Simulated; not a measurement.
## Molecular dynamics of Rb$_{3}$Hg$_{4}$Pd$_{2}$Cl$_{16}$, charge -1

Input file:

```yaml
accuracy: low
crystal:
  lattice:
    - [-11.999523, 0.0, 0.0]
    - [0.0, -7.193952, 0.0]
    - [-3.419402, 0.0, 9.916367]
  atoms:
    - { symbol: Rb, position: [0.890975, 0.5, 0.836919] }
    - { symbol: Rb, position: [0.109025, 0.5, 0.163081] }
    - { symbol: Hg, position: [0.367586, 0.5, 0.394517] }
    - { symbol: Hg, position: [0.632414, 0.5, 0.605483] }
    - { symbol: Pd, position: [0.5, 0.5, 0.0] }
    - { symbol: Cl, position: [0.579181, 0.5, 0.312219] }
    - { symbol: Cl, position: [0.8733825, 0.2325255, 0.132766] }
    - { symbol: Cl, position: [0.157314, 0.5, 0.495861] }
    - { symbol: Cl, position: [0.1266175, 0.2325255, 0.867234] }
    - { symbol: Cl, position: [0.842686, 0.5, 0.504139] }
    - { symbol: Cl, position: [0.8733825, 0.7674745, 0.132766] }
    - { symbol: Cl, position: [0.1266175, 0.7674745, 0.867234] }
    - { symbol: Cl, position: [0.420819, 0.5, 0.687781] }
    - { symbol: Rb, position: [0.609025, 0.0, 0.163081] }
    - { symbol: Hg, position: [0.867586, 0.0, 0.394517] }
    - { symbol: Hg, position: [0.132414, 0.0, 0.605483] }
    - { symbol: Pd, position: [0.0, 0.0, 0.0] }
    - { symbol: Cl, position: [0.079181, 0.0, 0.312219] }
    - { symbol: Cl, position: [0.3733825, 0.7325255, 0.132766] }
    - { symbol: Cl, position: [0.657314, 0.0, 0.495861] }
    - { symbol: Cl, position: [0.6266175, 0.7325255, 0.867234] }
    - { symbol: Cl, position: [0.342686, 0.0, 0.504139] }
    - { symbol: Cl, position: [0.3733825, 0.2674745, 0.132766] }
    - { symbol: Cl, position: [0.6266175, 0.2674745, 0.867234] }
    - { symbol: Cl, position: [0.920819, 0.0, 0.687781] }
total_charge: -1
basis:
  ecutwfc: 420.0
kpoints:
  mp_grid: { grid: [1, 2, 1] }
hamiltonian:
  xc: pbe
scf:
  occupations: { method: fermi_dirac, width: 0.05 }
  lower_state_search: "off"
md:
  timestep: 2
  n_steps: 220
  ensemble: nvt_nose_hoover
  temperature: 700.0
  initial_velocities: maxwell_boltzmann
  seed: 449558
  nose_hoover: { tau: 100.0, chain_length: 3 }
```

Launched with:

```bash
$ dft run input.yaml --threads 2 --pin off --max-ram 5120MiB --backend cpu --events-out ev --progress --plain --runs-dir out
```

It starts from an unrelaxed structure (largest force component 0.67 eV/Å).

Output, in part (step lines):

```
md step     0: t =     0.00 fs  T =   700.0 K  F+E_penalty+E_count = -96293.92640800 eV  E_kin = 2.171568 eV  conserved = -96291.75484002 eV  (11 SCF iters)
md step     1: t =     2.00 fs  T =   697.7 K  F+E_penalty+E_count = -96293.91910054 eV  E_kin = 2.164285 eV  conserved = -96291.75481665 eV  (8 SCF iters)
md step     2: t =     4.00 fs  T =   693.4 K  F+E_penalty+E_count = -96293.90574740 eV  E_kin = 2.150961 eV  conserved = -96291.75479428 eV  (8 SCF iters)
md step     3: t =     6.00 fs  T =   687.2 K  F+E_penalty+E_count = -96293.88666478 eV  E_kin = 2.131923 eV  conserved = -96291.75477368 eV  (8 SCF iters)
md step     4: t =     8.00 fs  T =   679.4 K  F+E_penalty+E_count = -96293.86217967 eV  E_kin = 2.107513 eV  conserved = -96291.75475319 eV  (9 SCF iters)
md step     5: t =    10.00 fs  T =   669.9 K  F+E_penalty+E_count = -96293.83265246 eV  E_kin = 2.078114 eV  conserved = -96291.75472973 eV  (3 SCF iters)
md step     6: t =    12.00 fs  T =   658.9 K  F+E_penalty+E_count = -96293.79851952 eV  E_kin = 2.044186 eV  conserved = -96291.75469919 eV  (3 SCF iters)
md step     7: t =    14.00 fs  T =   646.7 K  F+E_penalty+E_count = -96293.76034825 eV  E_kin = 2.006324 eV  conserved = -96291.75465724 eV  (2 SCF iters)
[... lines left out ...]
md step   220: t =   440.00 fs  T =   916.2 K  F+E_penalty+E_count = -96292.08195259 eV  E_kin = 2.842235 eV  conserved = -96291.75407454 eV  (9 SCF iters)
```

The steps, from the saved trajectory:

```
time (fs)  T (K)  potential energy less start (eV)  conserved less start (meV/atom)
      0.0    700                             0.000                             0.00
     14.0    647                             0.166                             0.01
     28.0    556                             0.454                             0.03
     42.0    554                             0.480                             0.01
     56.0    554                             0.516                            -0.01
     70.0    458                             0.861                             0.02
     84.0    413                             1.067                             0.02
     98.0    428                             1.105                             0.01
    112.0    430                             1.210                             0.01
    126.0    388                             1.453                             0.04
    140.0    412                             1.484                             0.04
    154.0    492                             1.335                             0.02
    168.0    536                             1.288                             0.03
    182.0    574                             1.249                             0.02
    196.0    553                             1.386                             0.03
    210.0    534                             1.513                             0.05
    224.0    601                             1.380                             0.02
    238.0    599                             1.471                             0.03
    252.0    538                             1.740                             0.06
    266.0    555                             1.774                             0.06
    280.0    663                             1.544                             0.03
    294.0    703                             1.536                             0.02
    308.0    629                             1.869                             0.07
    322.0    665                             1.855                             0.05
    336.0    722                             1.781                             0.02
    350.0    610                             2.221                             0.04
    364.0    511                             2.607                             0.11
    378.0    707                             2.090                             0.03
    392.0    810                             1.888                             0.03
    406.0    704                             2.312                             0.08
    420.0    671                             2.492                             0.11
    434.0    849                             2.018                             0.05
```

The run went to its last step. The conserved energy stayed within 0.12 meV per atom of its start (net change 0.031 meV per atom), so the integration is sound. A run of 0.44 ps of so small a system gives no equilibrium averages. Limits of this set-up: coarse k mesh, low accuracy level, charged cell in a uniform background, uncorrected.

Mean squared displacements from the first frame to the last, about the centre of mass: Rb 0.16 Å², Hg 0.47 Å², Pd 0.17 Å², Cl 0.40 Å².

Last frame:

```xyz
25
Lattice="-11.9995 0.0000 0.0000 0.0000 -7.1940 0.0000 -3.4194 0.0000 9.9164" Properties=species:S:1:pos:R:3
Rb -13.650 -3.625 7.966
Rb -1.920 -3.612 1.144
Hg -5.934 -3.442 3.588
Hg -9.231 -4.296 6.328
Pd -6.198 -3.997 -0.203
Cl -8.385 -3.377 3.591
Cl -10.564 -1.541 0.852
Cl -3.672 -3.625 4.363
Cl -4.303 -1.554 8.489
Cl -11.344 -4.057 5.130
Cl -10.659 -5.296 1.088
Cl -4.983 -5.848 8.718
Cl -7.102 -4.645 7.202
Rb -7.553 -0.094 1.736
Hg -11.583 0.425 4.296
Hg -4.130 0.578 6.208
Pd 0.171 0.160 -0.193
Cl -1.819 -0.004 3.606
Cl -4.925 -5.412 1.190
Cl -9.493 -0.281 5.103
Cl -10.798 -5.556 8.483
Cl -6.003 0.770 4.577
Cl -4.889 -2.405 0.650
Cl -10.730 -2.345 8.707
Cl -13.758 0.467 7.109
```

The run took 22 min on 2 threads of Arm Neoverse V1 (shared host), peak memory 1.6 GiB.
